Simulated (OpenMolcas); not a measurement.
# Re³⁺ among point charges: CASSCF and CASPT2 levels and susceptibility, part 2 of 2

How does a field of 6 point charges split the states of Re³⁺, and what χT follows?

OpenMolcas 26.06; ANO-RCC-VDZP, DKH2, active space 4 electrons in 5 orbitals (5d), orbitals: per spin and parity. Surroundings: 6 point charges of -1.7 e arranged as an octahedron (Oh), 2.11 Å from the ion.

### Step 7. CASPT2: IPEA 0.25, imaginary shift 0.1 (closed shells correlated: 5s 5p)

Contents of a.inp:

```
>>> COPY JOB001 $Project.JobIph
&CASPT2
Multistate=5 1 2 3 4 5
NoMult
Frozen=14 16
IPEA=0.25
Imaginary=0.1
MaxIter=60
WThr=0.0 0.3 0.05
PrWF=0.5
NoMix
>>> COPY JOB002 $Project.JobIph
&CASPT2
Multistate=45 1 2 3 4 5 6 7 8 9 10 11 12 13 14 15 16 17 18 19 20 21 22
23 24 25 26 27 28 29 30 31 32 33 34 35 36 37 38 39 40 41 42 43 44 45
NoMult
Frozen=14 16
IPEA=0.25
Imaginary=0.1
MaxIter=60
WThr=0.0 0.3 0.05
PrWF=0.5
NoMix
>>> COPY JOB003 $Project.JobIph
&CASPT2
Multistate=50 1 2 3 4 5 6 7 8 9 10 11 12 13 14 15 16 17 18 19 20 21 22
23 24 25 26 27 28 29 30 31 32 33 34 35 36 37 38 39 40 41 42 43 44 45 46
47 48 49 50
NoMult
Frozen=14 16
IPEA=0.25
Imaginary=0.1
MaxIter=60
WThr=0.0 0.3 0.05
PrWF=0.5
NoMix
```

The program printed, shortened:

```text
[...]
      Active orbitals                            5   0
[...]
      E2 (Variational):          -0.1941405324
      Total energy:          -16682.6924155834
[...]
::    CASPT2 Root  1     Total energy: -16682.69241558
::    CASPT2 Root  2     Total energy: -16682.69239079
[...]
::    CASPT2 Root 27     Total energy: -16682.53498374
::    CASPT2 Root 28     Total energy: -16682.52329727
::    CASPT2 Root 29     Total energy: -16682.51089746
::    CASPT2 Root 30     Total energy: -16682.51057502
```

Time for this run: 22 s (1 thread, shared host).

SS-CASPT2: lowest energy less the reference's lowest, -0.1941 hartree; reference weights 0.940 to 0.967.

Spin-free states, with their symmetry labels:

```
state  degeneracy  E (cm-1)  free-ion L (%)
   5E           2         0         D (100)
  3T1           3      5772          H (44)
  5T2           3     11487         D (100)
  1T2           3     13555          G (52)
   1E           2     14442          I (68)
  3T1           3     15119          H (45)
   3E           2     15460          H (89)
  3T2           3     15623          F (54)
  3A2           1     16938         F (100)
  3A1           1     17517         G (100)
  1A1           1     18770          G (41)
   3E           2     20152          G (56)
  1T2           3     22798          I (61)
  1A2           1     23204          I (94)
  1T1           3     24257          G (46)
   1E           2     24379          D (55)
  3T1           3     24447          H (48)
  3T2           3     26146          H (40)
  3T1           3     27686          F (40)
  3T2           3     29156          D (46)
   3E           2     30070          D (57)
  3T2           3     31614          G (50)
  3T1           3     33622          P (47)
  1T2           3     34513          I (87)
```

With spin-orbit coupling:

```json
{"E (cm-1)": "0", "Degeneracy": "1", "Label": "A1", "2S+1": "5"}
{"E (cm-1)": "3340", "Degeneracy": "3", "Label": "T1", "2S+1": "5"}
{"E (cm-1)": "5420", "Degeneracy": "2", "Label": "E", "2S+1": "5"}
{"E (cm-1)": "6170", "Degeneracy": "3", "Label": "T2", "2S+1": "5"}
{"E (cm-1)": "7120", "Degeneracy": "1", "Label": "A2", "2S+1": "5"}
{"E (cm-1)": "11330", "Degeneracy": "3", "Label": "T2", "2S+1": "3"}
{"E (cm-1)": "11590", "Degeneracy": "1", "Label": "A1", "2S+1": "3"}
{"E (cm-1)": "12440", "Degeneracy": "2", "Label": "E", "2S+1": "3"}
{"E (cm-1)": "12650", "Degeneracy": "3", "Label": "T1", "2S+1": "3"}
{"E (cm-1)": "15140", "Degeneracy": "1", "Label": "A1", "2S+1": "5"}
{"E (cm-1)": "15830", "Degeneracy": "3", "Label": "T1", "2S+1": "5"}
{"E (cm-1)": "16290", "Degeneracy": "2", "Label": "E", "2S+1": "3"}
{"E (cm-1)": "16290", "Degeneracy": "3", "Label": "T2", "2S+1": "5"}
{"E (cm-1)": "16750", "Degeneracy": "3", "Label": "T2", "2S+1": "5"}
{"E (cm-1)": "16810", "Degeneracy": "3", "Label": "T1", "2S+1": "5"}
{"E (cm-1)": "20290", "Degeneracy": "3", "Label": "T2", "2S+1": "3"}
{"E (cm-1)": "21170", "Degeneracy": "3", "Label": "T1", "2S+1": "3"}
{"E (cm-1)": "21430", "Degeneracy": "2", "Label": "E", "2S+1": "1"}
{"E (cm-1)": "22280", "Degeneracy": "3", "Label": "T2", "2S+1": "3"}
{"E (cm-1)": "22630", "Degeneracy": "3", "Label": "T1", "2S+1": "3"}
{"E (cm-1)": "23180", "Degeneracy": "1", "Label": "A1", "2S+1": "3"}
{"E (cm-1)": "24000", "Degeneracy": "3", "Label": "T2", "2S+1": "3"}
{"E (cm-1)": "24020", "Degeneracy": "3", "Label": "T1", "2S+1": "3"}
{"E (cm-1)": "24240", "Degeneracy": "2", "Label": "E", "2S+1": "3"}
```

Powder χT (cm³ K/mol): 0.00 at 2 K, 0.00 at 5 K, 0.01 at 10 K, 0.01 at 20 K, 0.03 at 50 K, 0.05 at 100 K, 0.08 at 150 K, 0.10 at 200 K, 0.13 at 250 K, 0.15 at 300 K.

A ligand-field fit to the states below 45000 cm-1 gives 10Dq = 11944 cm-1, B = 592 cm-1 and C = 3000 cm-1 (C/B = 5.07), with a deviation of 511 cm-1.

### Step 8. The methods side by side

A. CASSCF
B. SS-CASPT2, IPEA 0.25, imaginary shift 0.1 (closed shells correlated: 5s 5p)

```
method  ground state  first state of that spin (cm-1)  first gap with spin-orbit (cm-1)  χT at 300 K
     A            5E                        5T2 11100                            3028.9         0.17
     B            5E                        5T2 11490                            3337.8         0.15
```

### Step 9. Results

What follows sums up all 2 parts.

| quantity | value |
| --- | --- |
| method | SS-CASPT2, IPEA 0.25, imaginary shift 0.1 (closed shells correlated: 5s 5p) |
| spin-free ground state | 5E, 2-fold in its orbital part |
| first state of the same spin within the active space | 5T2 at 11500 cm⁻¹ |
| lowest level | 1-fold A1 |
| next level | 3337.8 cm⁻¹ |
| χT at 300 K | 0.15 cm³ K/mol |
| effective moment at 300 K | 1.11 μB |

Cost by method:

```
                                              method  time of its own steps  time with the reference
                                           A. CASSCF                   50 s                     50 s
B. SS-CASPT2, IPEA 0.25, imaginary shift 0.1, +5s 5p                   22 s                     72 s
```

Times are of one thread on a shared host.

In words: The spin-free ground state (5E) comes to 100 % from free-ion D terms and keeps the highest spin of the shell. χT at 300 K is 0.15, against 3.01 cm³ K/mol for the spin alone, so spin-orbit coupling lowers it. An active space of the d shell alone favours high spin; real ions in strong fields can be low spin. A ligand-field fit to the states below 45000 cm-1 gives 10Dq = 11944 cm-1, B = 592 cm-1 and C = 3000 cm-1 (C/B = 5.07), with a deviation of 511 cm-1. CASPT2 does not keep the components of a term degenerate, and the means are used. An orbital doublet at a regular site is open to a Jahn-Teller distortion, which this geometry leaves out. The field of point charges can differ much from that of real complexes. With metal d orbitals alone active, the gaps between spin states are rough; where two lie within a few thousand cm-1, their order is open. Point charges carry no covalency, so the field is a model and not that of real ligands.

Run times: of two timed runs behind this, the shorter took 11 s of wall time and the longer 50 s, on one thread (processor not recorded).
